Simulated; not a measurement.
# In2Se3: how settings move the results

The task, for In2Se3: relax the cell with several choices of functional.

Program: an electronic-structure code. Level of theory: DFT PBEsol, scalar-relativistic, plane waves, PAW for the base; runs at other levels say so in their headings and inputs. These are calculated values, not measurements.

4 further runs of the same task are left out: 3 that didn't finish, 1 set aside as unsound or not needed. Runs told in other sessions of the task aren't counted.

### Step 1. The structure to begin with

Symmetry: P-1, No. 2, triclinic system. The conventional cell has a = 3.975 Å, b = 3.976 Å, c = 9.864 Å, α = 89.81°, β = 89.90°, γ = 60.03°. Around In (site symmetry 1) lie 6 Se at 2.65 to 2.96 Å. Se (site symmetry -1) has 6 In at 2.96 Å in its first shell of neighbours. Se (site symmetry 1) has 3 In at 2.65 Å in its first shell of neighbours.

Cell or atoms stand a little off a more symmetric structure (P-3m1 at a tolerance of 0.3 Å), so results at this geometry aren't those of that ideal crystal.

Coordinates:

```cif
data_structure
_symmetry_space_group_name_H-M 'P 1'
_symmetry_Int_Tables_number 1
_cell_length_a 3.9754
_cell_length_b 3.9757
_cell_length_c 9.8641
_cell_angle_alpha 89.810
_cell_angle_beta 89.905
_cell_angle_gamma 60.029
_cell_volume 135.05
loop_
_atom_site_label
_atom_site_type_symbol
_atom_site_fract_x
_atom_site_fract_y
_atom_site_fract_z
_atom_site_occupancy
In1 In 0.33315 0.33417 0.81037 1
In2 In 0.66685 0.66583 0.18963 1
Se1 Se 0.00000 0.00000 0.00000 1
Se2 Se 0.33344 0.33118 0.32365 1
Se3 Se 0.66656 0.66882 0.67635 1
```

Source of the structure: the Materials Project (structure only). It is taken as it stands there.

### Step 2. The base run, which the others are set against

input.yaml

```yaml
crystal:
  lattice:
    - [3.9754087609, 0.0, 0.0]
    - [1.986098734, 3.4440312671, 0.0]
    - [0.0164400351, 0.028333768, 9.864078364]
  atoms:
    - { symbol: In, position: [0.33315194, 0.33416877, 0.8103707] }
    - { symbol: In, position: [0.66684806, 0.66583123, 0.1896293] }
    - { symbol: Se, position: [0.0, 0.0, 0.0] }
    - { symbol: Se, position: [0.3334388, 0.33118431, 0.32365472] }
    - { symbol: Se, position: [0.6665612, 0.66881569, 0.67634528] }
basis:
  ecutwfc: 420
kpoints:
  mp_grid: { grid: [10, 10, 4] }
hamiltonian:
  xc: pbesol
scf:
  occupations: { method: gaussian, width: 0.01 }
output:
  forces: true
  stress: true
  eigenvalues: true
  populations: true
  write_density: true
  write_potential: true
  elf: true
  volumetric_format: npy
```


### Step 3. Relaxing with functional LDA

Edit input.yaml of step 2 so:

```diff
@@ -16,3 +16,3 @@
 hamiltonian:
-  xc: pbesol
+  xc: lda
 scf:
@@ -23,6 +23,6 @@
   eigenvalues: true
-  populations: true
-  write_density: true
-  write_potential: true
-  elf: true
-  volumetric_format: npy
+relax:
+  adjacent_minimum: "off"
+  f_tol: 0.01
+  max_steps: 60
+  cell: { stress_tol: 0.05 }
```

Run with:

```sh
$ dft run input.yaml --threads 1 --pin off --max-ram 2560MiB --backend cpu --events-out ev --progress --plain --runs-dir out
```

Standard output:

```text
Warning: RAYON_NUM_THREADS=1 ignored (pool sized by the plan → 1); use --threads N
Engine: dft, x86_64-unknown-linux-gnu
Pseudopotentials: kind: paw
Pseudopotential: In, paw, valence charge 13, recommended cutoff 420 eV (normal), In.paw
Pseudopotential: Se, paw, valence charge 16, recommended cutoff 420 eV (normal), Se.paw
Functional definition: SPW92
  exchange = slater_x
  correlation = pw_c
Crystal: 5 atoms, lattice volume = 135.053 Å³
Basis set: ecut = 420 eV, 2667 PW (Γ)
Bands: 45, of which v1, the nominal top of the filled ones, is band 37 counted from 1 (36 counted from 0)
Symmetry: 2 space group operations
Space group: P-1 (ITA 2), of the structure as read, at distance tolerance 5.1e-5 Å
k-points: 204 of 400
Non-local potential: In, projectors of the file, l = 0: 2, l = 1: 2, l = 2: 2, l = 3: 2
Non-local potential: Se, projectors of the file, l = 0: 2, l = 1: 2, l = 2: 3, l = 3: 1
PAW form: soft (Blöchl's): semilocal exchange-correlation on the pseudo side does not see the compensation charge
PAW frozen core: In, regenerated for the run's functional, and the local potential with it (the file was generated under x = pbe(κ = 0.804, μ = 0.2195149727645171), c = pbe(β = 0.06672455060314922))
PAW frozen core: Se, regenerated for the run's functional, and the local potential with it (the file was generated under x = pbe(κ = 0.804, μ = 0.2195149727645171), c = pbe(β = 0.06672455060314922))
PAW one-centre angular grid: In, 590 points (default); XC on 64 Gauss nodes
PAW one-centre angular grid: Se, 590 points (default); XC on 64 Gauss nodes
Initial density: superposition of atomic densities (neutral atoms: chi_scale 0, normalization atom), corrected by the library's trained network
Initial wavefunctions: pseudopotential atomic-orbital guess
Functional: x = slater, c = lda
SCF iter   1: F=—  HF=-27066.361262 eV  |F-HF|=—  |Δ(HF+E_count)|=         —  Δρ=6.84e-3  dr2=4.20e-2  ethr=1.77e-3  ⟨swp⟩=6.4  Hψ=37065  notcnv=0
preconditioner: auto → Resta (q_TF=auto, 2.468 Å⁻¹)  ε∞=3.4  [insulator: Δε(μ)=0.083 eV  Ē_g=13.762 eV  σ=0.010 eV  W_gap=1.00  n_scr=36 (ndim 8)  ℏωp=21.2 eV  f_vac=0.115  D(μ)=0.00/eV (n_scr^D=0)  ε∞_Penn≈3.4]
SCF iter   2: F=—  HF=-27066.348574 eV  |F-HF|=—  |Δ(HF+E_count)|=   1.27e-2  Δρ=3.01e-3  dr2=7.99e-3  ethr=5.67e-5  ⟨swp⟩=2.1  Hψ=16342  notcnv=0  defer=567
SCF iter   3: F=—  HF=-27066.346409 eV  |F-HF|=—  |Δ(HF+E_count)|=   2.16e-3  Δρ=6.47e-4  dr2=4.64e-4  ethr=1.08e-5  ⟨swp⟩=2.1  Hψ=14192  notcnv=0  defer=567
SCF iter   4: F=—  HF=-27066.346377 eV  |F-HF|=—  |Δ(HF+E_count)|=   3.16e-5  Δρ=1.67e-4  dr2=1.73e-4  ethr=6.27e-7  ⟨swp⟩=2.0  Hψ=11445  notcnv=0  defer=567
SCF iter   5: F=—  HF=-27066.346353 eV  |F-HF|=—  |Δ(HF+E_count)|=   2.41e-5  Δρ=5.74e-5  dr2=5.35e-6  ethr=2.33e-7  ⟨swp⟩=2.1  Hψ=10115  notcnv=0  defer=567
SCF iter   6: F=—  HF=-27066.346352 eV  |F-HF|=—  |Δ(HF+E_count)|=   8.55e-7  Δρ=1.71e-5  dr2=4.85e-7  ethr=7.23e-9  ⟨swp⟩=2.0  Hψ=16161  notcnv=0  defer=567
SCF iter   7: F=-27066.346353 eV  HF=-27066.346352 eV  |F-HF|=3.35e-8  |Δ(HF+E_count)|=   1.08e-7  Δρ=5.54e-6  dr2=7.02e-8  ethr=1.35e-10  ⟨swp⟩=9.2  Hψ=43316  notcnv=0
SCF 1 converged in 7 iterations: F = -27066.346353 eV  dr2 = 7.02e-8
relax step   1: F+E_penalty+E_count = -27066.34635252 eV  Δ(F+E_penalty+E_count) = +0.000e0 eV  max|allowed force component| = 1.523e-1 eV/Å  Δτ_max = 0.0000 Å  P = -2.730 GPa  Ω = 135.053 Å³  (7 SCF iters, dr2 threshold 1.00e-7 eV, accepted)
Crystal: 5 atoms, lattice volume = 122.205 Å³
Basis set: ecut = 420 eV, 2387 PW (Γ)
Initial density: handed on by an earlier stage of this run
Initial wavefunctions: those handed on with the density
iter 1 solved again at ethr=1.17e-4 eV; its pass at ethr=3.10e-3 eV (dr2=8.62e-2 eV) is discarded
SCF iter   1: F=—  HF=-27066.413987 eV  |F-HF|=—  |Δ(HF+E_count)|=         —  Δρ=5.83e-3  dr2=8.53e-2  ethr=1.17e-4  ⟨swp⟩=2.4  Hψ=43214  notcnv=0
preconditioner: auto → LDOS  [insulator: Δε(μ)=0.181 eV  Ē_g=14.195 eV  σ=0.010 eV  W_gap=0.54  n_scr=36 (ndim 8)  ℏωp=22.3 eV  f_vac=0.065  D(μ)=2.12/eV (n_scr^D=4)  ε∞_Penn≈3.5  β→1.0]
SCF iter   2: F=—  HF=-27066.416050 eV  |F-HF|=—  |Δ(HF+E_count)|=   2.06e-3  Δρ=4.91e-3  dr2=1.18e-1  ethr=1.15e-4  ⟨swp⟩=3.3  Hψ=19203  notcnv=0  defer=3
SCF iter   3: F=—  HF=-27066.389714 eV  |F-HF|=—  |Δ(HF+E_count)|=   2.63e-2  Δρ=5.80e-4  dr2=4.64e-4  ethr=1.15e-4  ⟨swp⟩=3.0  Hψ=13714  notcnv=0  defer=3
SCF iter   4: F=—  HF=-27066.389616 eV  |F-HF|=—  |Δ(HF+E_count)|=   9.78e-5  Δρ=2.22e-4  dr2=1.19e-4  ethr=6.27e-7  ⟨swp⟩=2.1  Hψ=18559  notcnv=0  defer=28
SCF iter   5: F=—  HF=-27066.389584 eV  |F-HF|=—  |Δ(HF+E_count)|=   3.15e-5  Δρ=5.87e-5  dr2=1.57e-5  ethr=1.61e-7  ⟨swp⟩=2.1  Hψ=16461  notcnv=0  defer=28
SCF iter   6: F=—  HF=-27066.389582 eV  |F-HF|=—  |Δ(HF+E_count)|=   2.28e-6  Δρ=2.17e-5  dr2=1.81e-6  ethr=2.13e-8  ⟨swp⟩=2.7  Hψ=12354  notcnv=0  defer=28
SCF iter   7: F=-27066.389581 eV  HF=-27066.389581 eV  |F-HF|=1.23e-7  |Δ(HF+E_count)|=   4.30e-7  Δρ=6.10e-6  dr2=1.35e-7  ethr=6.76e-10  ⟨swp⟩=6.3  Hψ=41052  notcnv=0
SCF 2 converged in 7 iterations: F = -27066.389581 eV  dr2 = 1.35e-7
relax step   2: F+E_penalty+E_count = -27066.38958131 eV  Δ(F+E_penalty+E_count) = -4.323e-2 eV  max|allowed force component| = 1.913e-1 eV/Å  Δτ_max = 0.0778 Å  P = +2.173 GPa  Ω = 122.205 Å³  energy of the carried Pulay correction = +2.530e-3 eV  (7 SCF iters, dr2 threshold 5.00e-7 eV, accepted)
Crystal: 5 atoms, lattice volume = 124.385 Å³
Basis set: ecut = 420 eV, 2487 PW (Γ)
iter 1 solved again at ethr=2.68e-5 eV; its pass at ethr=3.10e-3 eV (dr2=1.99e-2 eV) is discarded
SCF iter   1: F=—  HF=-27066.434883 eV  |F-HF|=—  |Δ(HF+E_count)|=         —  Δρ=4.69e-3  dr2=2.00e-2  ethr=2.68e-5  ⟨swp⟩=3.0  Hψ=44670  notcnv=0
preconditioner: auto → LDOS  [metal: Δε(μ)=0.002 eV  Ē_g=13.984 eV  σ=0.010 eV  W_gap=0.09  n_scr=36 (ndim 8)  ℏωp=22.1 eV  f_vac=0.056  D(μ)=1.68/eV (n_scr^D=4)  β→1.0]
SCF iter   2: F=—  HF=-27066.433407 eV  |F-HF|=—  |Δ(HF+E_count)|=   1.48e-3  Δρ=2.85e-3  dr2=1.40e-2  ethr=2.68e-5  ⟨swp⟩=3.8  Hψ=17261  notcnv=0  defer=2
SCF iter   3: F=—  HF=-27066.428571 eV  |F-HF|=—  |Δ(HF+E_count)|=   4.84e-3  Δρ=4.55e-4  dr2=5.06e-4  ethr=1.90e-5  ⟨swp⟩=3.3  Hψ=17000  notcnv=0  defer=10
SCF iter   4: F=—  HF=-27066.428467 eV  |F-HF|=—  |Δ(HF+E_count)|=   1.03e-4  Δρ=1.10e-4  dr2=2.30e-5  ethr=6.84e-7  ⟨swp⟩=2.0  Hψ=18334  notcnv=0  defer=11
SCF iter   5: F=—  HF=-27066.428463 eV  |F-HF|=—  |Δ(HF+E_count)|=   4.31e-6  Δρ=4.37e-5  dr2=5.52e-6  ethr=3.10e-8  ⟨swp⟩=2.0  Hψ=16719  notcnv=0  defer=11
SCF iter   6: F=—  HF=-27066.428462 eV  |F-HF|=—  |Δ(HF+E_count)|=   6.69e-7  Δρ=1.17e-5  dr2=7.50e-7  ethr=7.46e-9  ⟨swp⟩=1.8  Hψ=9358  notcnv=0  defer=11
SCF iter   7: F=-27066.428462 eV  HF=-27066.428462 eV  |F-HF|=2.51e-8  |Δ(HF+E_count)|=   1.50e-7  Δρ=2.58e-6  dr2=2.68e-8  ethr=6.76e-10  ⟨swp⟩=5.4  Hψ=32327  notcnv=0
SCF 3 converged in 7 iterations: F = -27066.428462 eV  dr2 = 2.68e-8
relax step   3: F+E_penalty+E_count = -27066.42846225 eV  Δ(F+E_penalty+E_count) = -3.888e-2 eV  max|allowed force component| = 1.903e-2 eV/Å  Δτ_max = 0.0556 Å  P = -0.106 GPa  Ω = 124.385 Å³  energy of the carried Pulay correction = +2.083e-3 eV  (7 SCF iters, dr2 threshold 5.00e-7 eV, accepted)
[... 11 lines left out ...]
relax step   4: F+E_penalty+E_count = -27066.43539176 eV  Δ(F+E_penalty+E_count) = -6.930e-3 eV  max|allowed force component| = 3.038e-2 eV/Å  Δτ_max = 0.0307 Å  P = -0.123 GPa  Ω = 123.268 Å³  energy of the carried Pulay correction = +2.311e-3 eV  (6 SCF iters, dr2 threshold 5.00e-7 eV, accepted)
[... 10 lines left out ...]
relax step   5: F+E_penalty+E_count = -27066.43635952 eV  Δ(F+E_penalty+E_count) = -9.678e-4 eV  max|allowed force component| = 1.092e-2 eV/Å  Δτ_max = 0.0157 Å  P = -0.016 GPa  Ω = 122.643 Å³  energy of the carried Pulay correction = +2.439e-3 eV  (5 SCF iters, dr2 threshold 1.37e-7 eV, accepted)
[... 10 lines left out ...]
relax step   6: F+E_penalty+E_count = -27066.43641217 eV  Δ(F+E_penalty+E_count) = -5.265e-5 eV  max|allowed force component| = 7.463e-3 eV/Å  Δτ_max = 0.0052 Å  P = +0.008 GPa  Ω = 122.532 Å³  energy of the carried Pulay correction = +2.462e-3 eV  (6 SCF iters, dr2 threshold 7.46e-9 eV, accepted)
Initial wavefunctions: pseudopotential atomic-orbital guess (no wavefunctions were taken with the density)
iter 1 solved again at ethr=5.05e-8 eV; its pass at ethr=3.10e-3 eV (dr2=3.74e-5 eV) is discarded
SCF iter   1: F=—  HF=-27066.434189 eV  |F-HF|=—  |Δ(HF+E_count)|=         —  Δρ=1.02e-4  dr2=1.96e-6  ethr=5.05e-8  ⟨swp⟩=3.2  Hψ=60325  notcnv=0
preconditioner: auto → LDOS  [insulator: Δε(μ)=0.058 eV  Ē_g=13.999 eV  σ=0.010 eV  W_gap=0.68  n_scr=36 (ndim 8)  ℏωp=22.3 eV  f_vac=0.043  D(μ)=2.65/eV (n_scr^D=22)  ε∞_Penn≈3.5  β→1.0]
SCF iter   2: F=—  HF=-27066.434189 eV  |F-HF|=—  |Δ(HF+E_count)|=   3.47e-7  Δρ=3.13e-5  dr2=8.86e-7  ethr=2.65e-9  ⟨swp⟩=2.0  Hψ=16734  notcnv=0
SCF iter   3: F=—  HF=-27066.434188 eV  |F-HF|=—  |Δ(HF+E_count)|=   1.35e-6  Δρ=8.57e-6  dr2=5.24e-8  ethr=1.20e-9  ⟨swp⟩=2.0  Hψ=16734  notcnv=0
SCF iter   4: F=—  HF=-27066.434188 eV  |F-HF|=—  |Δ(HF+E_count)|=   4.42e-8  Δρ=1.30e-6  dr2=1.16e-9  ethr=7.08e-11  ⟨swp⟩=2.0  Hψ=16731  notcnv=0
SCF iter   5: F=—  HF=-27066.434188 eV  |F-HF|=—  |Δ(HF+E_count)|=  7.42e-10  Δρ=3.67e-7  dr2=1.95e-10  ethr=1.56e-12  ⟨swp⟩=2.0  Hψ=16734  notcnv=0
SCF iter   6: F=-27066.434188 eV  HF=-27066.434188 eV  |F-HF|=3.64e-12  |Δ(HF+E_count)|=  5.82e-11  Δρ=7.53e-8  dr2=1.12e-11  ethr=1.00e-12  ⟨swp⟩=4.2  Hψ=32686  notcnv=0
SCF 7 converged in 6 iterations: F = -27066.434188 eV  dr2 = 1.12e-11
relax step   7: F+E_penalty+E_count = -27066.43418782 eV  Δ(F+E_penalty+E_count) = +2.224e-3 eV  max|allowed force component| = 7.953e-3 eV/Å  Δτ_max = 0.0000 Å  P = +0.004 GPa  Ω = 122.532 Å³  stress off target by 1.86e-2 GPa  SCF on the basis re-selected at this cell (its energy is not comparable with the rows above)  (6 SCF iters)
basis re-selected at this cell: Δ(F+E_penalty+E_count) = +2.224e-3 eV, ΔP = -0.004 GPa vs the last step (what re-selecting the basis moved, of the pressure what is left beyond the Pulay correction that the steps carried, after the strain that the cell walked since its last selection, with what the two solves' SCF thresholds leave and, on support functions, any second-order correction that the steps lacked; it is no measure of the basis error at this ecutwfc). The dense FFT grid was sized anew with the basis: this SCF ran on 27×27×64 points, the steps before it on 27×27×72, so part of this shift can come from that change (see relax.cell in the input reference). This SCF's stress stands 1.86e-2 GPa from its target on what of the cell is left free (relax.cell.stress_tol is 5.00e-2 GPa) and its largest allowed force component is 7.95e-3 eV/Å (relax.f_tol is 1.00e-2 eV/Å): within both
SCF converged after 6 iterations
Free energy (F): -27066.434188 eV
Harris-Foulkes:  -27066.434188 eV  (|F-HF|=3.64e-12)
Internal energy: -27066.434055 eV  (E = F + TS)
E sigma→0 (E₀):  -27066.434122 eV
Entropy (-TS):   -0.000132 eV (-0.026 meV/atom)
Fermi energy:    8.373614 eV
--- Per-component energies (eV) ---
  E_band       = -1196.860111
  E_kinetic    = 848.153718
  E_local      = -9691.251172  (includes V_loc(G=0)·N_el)
  E_nonlocal   = -1025.207878
  E_hartree    = 4570.292338
  E_xc         = -737.907038
  E_vxc        = -498.020434  (∫ρ·V_xc dr)
  E_paw        = -13515.033629  (= ΣΔE_a)
  E_vpaw       = 28.882783  (= ΣTr[D̂ρ^β])
  E_aug_tail   = -0.001780  (compensation charges beyond the density's cutoff)
  E_ewald      = -7522.699775
  E_core_change = 7.221160  (= ΣΔE_core)
  E_smearing   = -0.000132  (= −TS)
  E_closure    = 0.000000  (closes the sum)
  Σ components = -27066.434188   (vs F -27066.434188, Δ=0.00e0)
--- Forces (eV/Å), atoms counted from 1 ---
  atom   1  In    -0.00002109     0.00005624     0.00795321
  atom   2  In     0.00002109    -0.00005624    -0.00795321
  atom   3  Se     0.00000000     0.00000000     0.00000000
  atom   4  Se     0.00003643     0.00013671     0.00669752
  atom   5  Se    -0.00003643    -0.00013671    -0.00669752
  max |Σ_I F_I| component: 0.00e0 eV/Å
--- Stress (GPa, compression-positive) ---
        0.016065       0.000824       0.000880
        0.000824       0.014015       0.002285
        0.000880       0.002285      -0.018442
  P = ⅓ Tr σ = 0.0039 GPa (0.039 kbar)
--- Band table (eV; the first three rows and the last of 204) ---
  k-point 0: bands = ["-38.8625", "-38.8625", "-38.8513", "-38.8513", "-38.8456", "-38.6115", "-38.6115", "-38.6114", "-38.6114", "-38.5905", "-38.5905", "-38.5902", "-38.5902", "-38.5820", "-38.5819", "-5.7986", "-5.7985", "-5.7827", "-5.7827", "-5.7732", "-5.7720", "-5.6754", "-5.6754", "-5.6616", "-5.6616", "-5.2876", "-4.3954", "-4.1569", "2.8321", "4.2991", "7.5470", "7.5476", "7.7562", "7.7567", "8.1035", "8.1042", "8.1860", "9.0254", "11.3044", "11.3267", "13.2318", "13.2320", "13.8233", "14.3559", "14.3560"]
  k-point 1: bands = ["-38.8625", "-38.8625", "-38.8513", "-38.8513", "-38.8456", "-38.6115", "-38.6115", "-38.6114", "-38.6114", "-38.5905", "-38.5905", "-38.5902", "-38.5902", "-38.5820", "-38.5819", "-5.7988", "-5.7987", "-5.7825", "-5.7825", "-5.7742", "-5.7711", "-5.6754", "-5.6754", "-5.6616", "-5.6616", "-5.2419", "-4.6005", "-3.9827", "2.6067", "4.7538", "7.3949", "7.5182", "7.5186", "7.8200", "7.8203", "8.0678", "8.0685", "9.7850", "11.1850", "11.2612", "13.1616", "13.1617", "13.9410", "14.4999", "14.5001"]
  k-point 2: bands = ["-38.8625", "-38.8625", "-38.8513", "-38.8513", "-38.8456", "-38.6115", "-38.6115", "-38.6114", "-38.6114", "-38.5905", "-38.5905", "-38.5902", "-38.5902", "-38.5820", "-38.5819", "-5.7989", "-5.7989", "-5.7823", "-5.7823", "-5.7748", "-5.7706", "-5.6754", "-5.6754", "-5.6616", "-5.6616", "-5.1786", "-4.7517", "-3.8798", "2.4373", "5.2948", "6.7269", "7.4968", "7.4971", "7.9014", "7.9019", "8.0069", "8.0078", "10.5356", "10.7914", "11.2109", "13.1020", "13.1023", "14.0977", "14.6398", "14.6402"]
  k-point 203: bands = ["-38.8625", "-38.8621", "-38.8514", "-38.8513", "-38.8454", "-38.6114", "-38.6114", "-38.6110", "-38.6110", "-38.5906", "-38.5906", "-38.5903", "-38.5901", "-38.5817", "-38.5817", "-6.2754", "-6.1326", "-5.7759", "-5.7489", "-5.7413", "-5.7147", "-5.6585", "-5.6354", "-5.6119", "-5.6067", "-4.0457", "-3.2414", "-3.0468", "1.9662", "3.0952", "3.9027", "5.6003", "5.6633", "5.9731", "6.5797", "7.9705", "8.1556", "8.7930", "10.4657", "11.6015", "13.6885", "13.8040", "14.1161", "14.4058", "16.2639"]
--- Relaxed structure (6 steps of the walk, 6 accepted, 1 SCFs on fresh bases) ---
  F+E_penalty+E_count = -27066.43418782 eV   max|allowed force component| = 7.953e-3 eV/Å   (the final SCF, on the basis selected at the relaxed cell)
  cell:  # Å, volume = 122.5323 Å³
    - [3.9144003278915114, 0.0008699543041265297, -0.0034937725521022598]
    - [1.956372829358594, 3.3904708925267193, -0.007117450904196636]
    - [0.007524932259471673, 0.012507233070019963, 9.233783437869715]
  atoms:
    - { symbol: In, position: [0.3333578937848401, 0.33324202297228, 0.8021175562371212] }
    - { symbol: In, position: [0.6666421062151594, 0.6667579770277201, 0.19788244376287892] }
    - { symbol: Se, position: [0.0, 0.0, 0.0] }
    - { symbol: Se, position: [0.33329075200397684, 0.3335034157691348, 0.3420911968862567] }
    - { symbol: Se, position: [0.6667092479960227, 0.6664965842308652, 0.6579088031137433] }
```

Run time: 7.3 min. Hardware: 1 thread of Intel Xeon at 2.70GHz, shared host; peak memory 1 GiB.

Step by step:

```csv
step,energy from step 1 (eV/cell),largest force component (eV/Å),pressure (GPa),volume (Å³)
1,0.0000,0.1523,-2.73,135.05
2,-0.0432,0.1913,2.17,122.20
3,-0.0821,0.0190,-0.11,124.39
4,-0.0890,0.0304,-0.12,123.27
5,-0.0900,0.0109,-0.02,122.64
6,-0.0901,0.0075,0.01,122.53
7,-0.0878,0.0080,0.00,122.53
```

Step 1 is the start. Step 7 repeats the geometry before it on a plane-wave basis chosen anew for that cell, so its energy need not be comparable with the rows above.

|  | before | after | change |
| --- | --- | --- | --- |
| a (Å) | 3.975 | 3.914 | -1.5 % |
| b (Å) | 3.976 | 3.914 | -1.5 % |
| c (Å) | 9.864 | 9.234 | -6.4 % |
| α (°) | 89.81 | 90.01 | +0.2 % |
| β (°) | 89.90 | 90.00 | +0.1 % |
| γ (°) | 60.03 | 60.00 | 0.0 % |
| volume (Å³/atom) | 27.01 | 24.51 | -9.3 % |
| shortest distance (Å) | 2.649 | 2.623 | -1.0 % |
| space group (0.01 Å) | P-1 | P-3m1 | changed |

Read-out: -5413.2868 eV/atom at zero smearing, volume 24.51 Å³/atom and no gap on the mesh.

(Part 1 of 4 ends here.)
